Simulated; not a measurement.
**CH3BrFSi radical: reading failed and doubtful runs**

3 inputs were typed for CH3BrFSi radical. Each is run as it stands; the log then has to tell whether the result can be used.

Computed with an electronic-structure code, Gaussian basis. Level: the settings change from run to run.

### Step 1. The relaxed structure

The structure was relaxed beforehand with PBE0-D4 in a triple-zeta def2 set.

SMILES `C[Si](F)Br`, 7 atoms, charge 0, spin multiplicity 2.

Atoms are counted from 1 here; the program's logs count them from 0.

Bond lengths: C1–Si2 1.862 Å, C1–H5 1.091 Å, C1–H6 1.094 Å, C1–H7 1.092 Å, Si2–F3 1.601 Å, Si2–Br4 2.225 Å. Angles: Si2–C1–H5 110.3°, Si2–C1–H6 109.1°, Si2–C1–H7 110.1°, H5–C1–H6 109.1°, H5–C1–H7 109.2°, H6–C1–H7 109.1°, C1–Si2–F3 108.0°, C1–Si2–Br4 110.0°, F3–Si2–Br4 107.5°.

As a file:

```xyz
7
CH3BrFSi
C     0.0469    0.8346   -0.1938
Si    0.4038   -0.9931   -0.2164
F     1.1914   -1.3611    1.1282
Br   -1.5020   -2.1420   -0.2117
H    -0.5294    1.1181   -1.0757
H    -0.5306    1.0760    0.7030
H     0.9812    1.3995   -0.1793
```

### Step 2. Try 1

in.yaml reads:

```yaml
crystal:
  periodic: [false, false, false]
  atoms:
    - {symbol: C, position_ang: [0.046025, 0.798473, -0.190851]}
    - {symbol: Si, position_ang: [0.462938, -1.008815, -0.218366]}
    - {symbol: F, position_ang: [1.214497, -1.355648, 1.108241]}
    - {symbol: Br, position_ang: [-1.518397, -2.091415, -0.264757]}
    - {symbol: H, position_ang: [-0.512463, 1.094303, -1.042744]}
    - {symbol: H, position_ang: [-0.580391, 1.080690, 0.703107]}
    - {symbol: H, position_ang: [0.993482, 1.472513, -0.097023]}
basis:
  gaussian: {orbitals: def2-TZVPD}
total_charge: 1
magnetization: {spin_polarized: true, initial_magnetization: 1}
hamiltonian: {xc: {name: SVWN5}}
accuracy: high
output: {forces: true}
```

Run with:

```
dft run in.yaml --threads 4 --pin off --events-out ev --progress --plain --max-ram 10444MiB
```

Log:

```text
Error: a molecule whose nuclei and cores have a total charge of 67 cannot have a net charge of 1 together with 1 unpaired electrons
```

Run time: 0.05 s. Hardware: 4 threads of INTEL XEON PLATINUM 8581C at 2.10GHz, shared host.

What is wrong: Refused before any calculation. The number of unpaired electrons doesn't fit the electron count. Its coordinates are also moved off the relaxed structure. To mend it, make charge and initial_magnetization agree: an even electron count takes an even number of unpaired electrons.

### Step 3. Try 2

in.yaml reads:

```yaml
crystal:
  periodic: [false, false, false]
  atoms:
    - {symbol: C, position_ang: [0.088627, 1.577078, -0.366279]}
    - {symbol: Si, position_ang: [0.763040, -1.876773, -0.409001]}
    - {symbol: F, position_ang: [2.251425, -2.572167, 2.132062]}
    - {symbol: Br, position_ang: [-2.838342, -4.047825, -0.400001]}
    - {symbol: H, position_ang: [-1.000444, 2.112995, -2.032811]}
    - {symbol: H, position_ang: [-1.002682, 2.033430, 1.328412]}
    - {symbol: H, position_ang: [1.854217, 2.644760, -0.338745]}
basis:
  gaussian: {orbitals: "6-31G*"}
magnetization: {spin_polarized: true, initial_magnetization: 3}
hamiltonian: {xc: {name: PBE-QIDH}}
```

Launched as before.

Log (excerpt; [...] marks lines left out):

```text
Functional definition: PBE-QIDH
  name "PBE-QIDH"
  cite "Brémond, Sancho-García, Pérez-Jiménez & Adamo, J. Chem. Phys. 141, 031101 (2014) doi:10.1063/1.4890314"
  cite "Perdew, Burke & Ernzerhof, Phys. Rev. Lett. 77, 3865 (1996) doi:10.1103/PhysRevLett.77.3865"
[...]
865 factors; integrals over basis functions are off by at most 3.3e-4 eV
[...]
mean field -81663.66854911 eV, -3001.0844655573 hartree, gradient 4.1e-9 eV, S^2 6.074923; 10 other end points of the search recorded, 0 dependent functions left out
16 core orbitals not correlated: weight in the atoms' cores, before any rotation towards them, 1.000 or more for the frozen orbitals, at most 0.000 for the correlated occupied ones
reference -81663.66856569 eV, -3001.0844661663 hartree; 19, 16 occupied and 55, 58 virtual orbitals, 865 factors
second order -14.80605222 eV of doubles, -0.00000000 eV of singles
Total energy: -81668.60391643 eV, -3001.2658369607 hartree
```

Wall time 24 s (4 threads of INTEL XEON PLATINUM 8581C at 2.10GHz, shared host); peak memory 0.41 GiB.

**Diagnosis.** It ended without an error, which proves nothing about the input. The coordinates are in bohr but typed as ångström. The shortest distance is 2.06 Å (C1–H5), against 1.09 Å in the relaxed molecule. It also asks for charge 0 and multiplicity 4, another species or state than the molecule above. Its energy is no property of the relaxed molecule. Cure: take the coordinates from the file in ångström, and set charge and spin to those of the species named.

### Step 4. Try 3

in.yaml reads:

```yaml
crystal:
  periodic: [false, false, false]
  atoms:
    - {symbol: C, position_ang: [0.046899, 0.834553, -0.193826]}
    - {symbol: Si, position_ang: [0.403783, -0.993145, -0.216434]}
    - {symbol: F, position_ang: [1.191402, -1.361131, 1.128238]}
    - {symbol: Br, position_ang: [-1.501985, -2.142016, -0.211671]}
    - {symbol: H, position_ang: [-0.529412, 1.118148, -1.075717]}
    - {symbol: H, position_ang: [-0.530596, 1.076044, 0.702965]}
    - {symbol: H, position_ang: [0.981209, 1.399546, -0.179256]}
basis:
  gaussian: {orbitals: ANO-RCC-VTZP, final_grid: {core_spheres: 1, valence_spheres: 1, degree: 5}}
magnetization: {spin_polarized: true, initial_magnetization: 1}
hamiltonian: {xc: {name: wB97M-V}}
output: {forces: true}
```

Launched as before.

Log (excerpt; [...] marks lines left out):

```text
Functional definition: wB97M-V
  name "wB97M-V"
  cite "Mardirossian & Head-Gordon, J. Chem. Phys. 144, 214110 (2016) doi:10.1063/1.4952647"
  cite "Becke, J. Chem. Phys. 107, 8554 (1997) doi:10.1063/1.475007"
  cite "Vydrov & Van Voorhis, J. Chem. Phys. 133, 244103 (2010) doi:10.1063/1.3521275"
  # Of w^i u^j: cxij and so on, Table III.
[...]
  gx(w, u) = 1 - cx + cx01*u + cx10*w
  gss(w, u) = css00 + css04*u^4 + css10*w + css20*w^2 + css43*w^4*u^3
  gos(w, u) = cos00 + cos10*w + (cos20 + cos21*u)*w^2 + (cos60 + cos61*u)*w^6
[...]
      + integral(e_c_pw_mod_opposite_spin*gos(b97_w_opposite, b97_u_opposite)) + vv10(b, c)
1388 factors; their error is unknown
330 factors; integrals over basis functions are off by at most 8.5e-6 eV
[...]
mean field -82596.00284307 eV, -3035.3471189013 hartree, gradient 5.3e-5 eV, S^2 0.751499; 0 other end points of the search recorded, 0 dependent functions left out
[...]
reference -82596.00286367 eV, -3035.3471196582 hartree; 34, 33 occupied and 145, 146 virtual orbitals, 1388 factors
Total energy: -82596.00286367 eV, -3035.3471196582 hartree
Relativity: scalar
Atom 0 at     0.046899     0.834553    -0.193826 Å, force     0.622378    -1.666367     0.372015 eV/Å
Atom 1 at     0.403783    -0.993145    -0.216434 Å, force     2.113247     2.774916     4.207152 eV/Å
Atom 2 at     1.191402    -1.361131     1.128238 Å, force    -3.340766     2.439225    -4.991328 eV/Å
Atom 3 at    -1.501985    -2.142016    -0.211671 Å, force     0.092514     0.418247     0.034498 eV/Å
Atom 4 at    -0.529412     1.118148    -1.075717 Å, force     1.922680    -1.114701     3.138938 eV/Å
Atom 5 at    -0.530596     1.076044     0.702965 Å, force     1.496702    -0.892518    -2.507994 eV/Å
Atom 6 at     0.981209     1.399546    -0.179256 Å, force    -2.906756    -1.958801    -0.253281 eV/Å
Dipole moment:     0.106424     0.427185    -0.180484 e Å
```

Run time: 12 s. Hardware: 4 threads of INTEL XEON PLATINUM 8581C at 2.10GHz, shared host; peak memory 0.98 GiB.

What is wrong: The run converged, but a converged run isn't a right one. The integration grid is far too coarse. Its energy carries the error of the grid. Fix: drop final_grid and take the default grid.

### Step 5. Summary

```
try                 level      ended                                                            cause    time
  1      SVWN5/def2-TZVPD    refused  the number of unpaired electrons doesn't fit the electron count  0.05 s
  2       PBE-QIDH/6-31G*  converged                the coordinates are in bohr but typed as ångström    24 s
  3  wB97M-V/ANO-RCC-VTZP  converged                           the integration grid is far too coarse    12 s
```

In words: 1 refused, 2 converged. A refusal costs next to no computing time. The dangerous case is the input that converges on a wrong geometry, charge, spin, basis or grid: often only a look at the input shows it.

Hardware used for the timed runs behind this: 4 threads of Intel Xeon Platinum 8581C. The machines were shared with other jobs. The program was a development build.
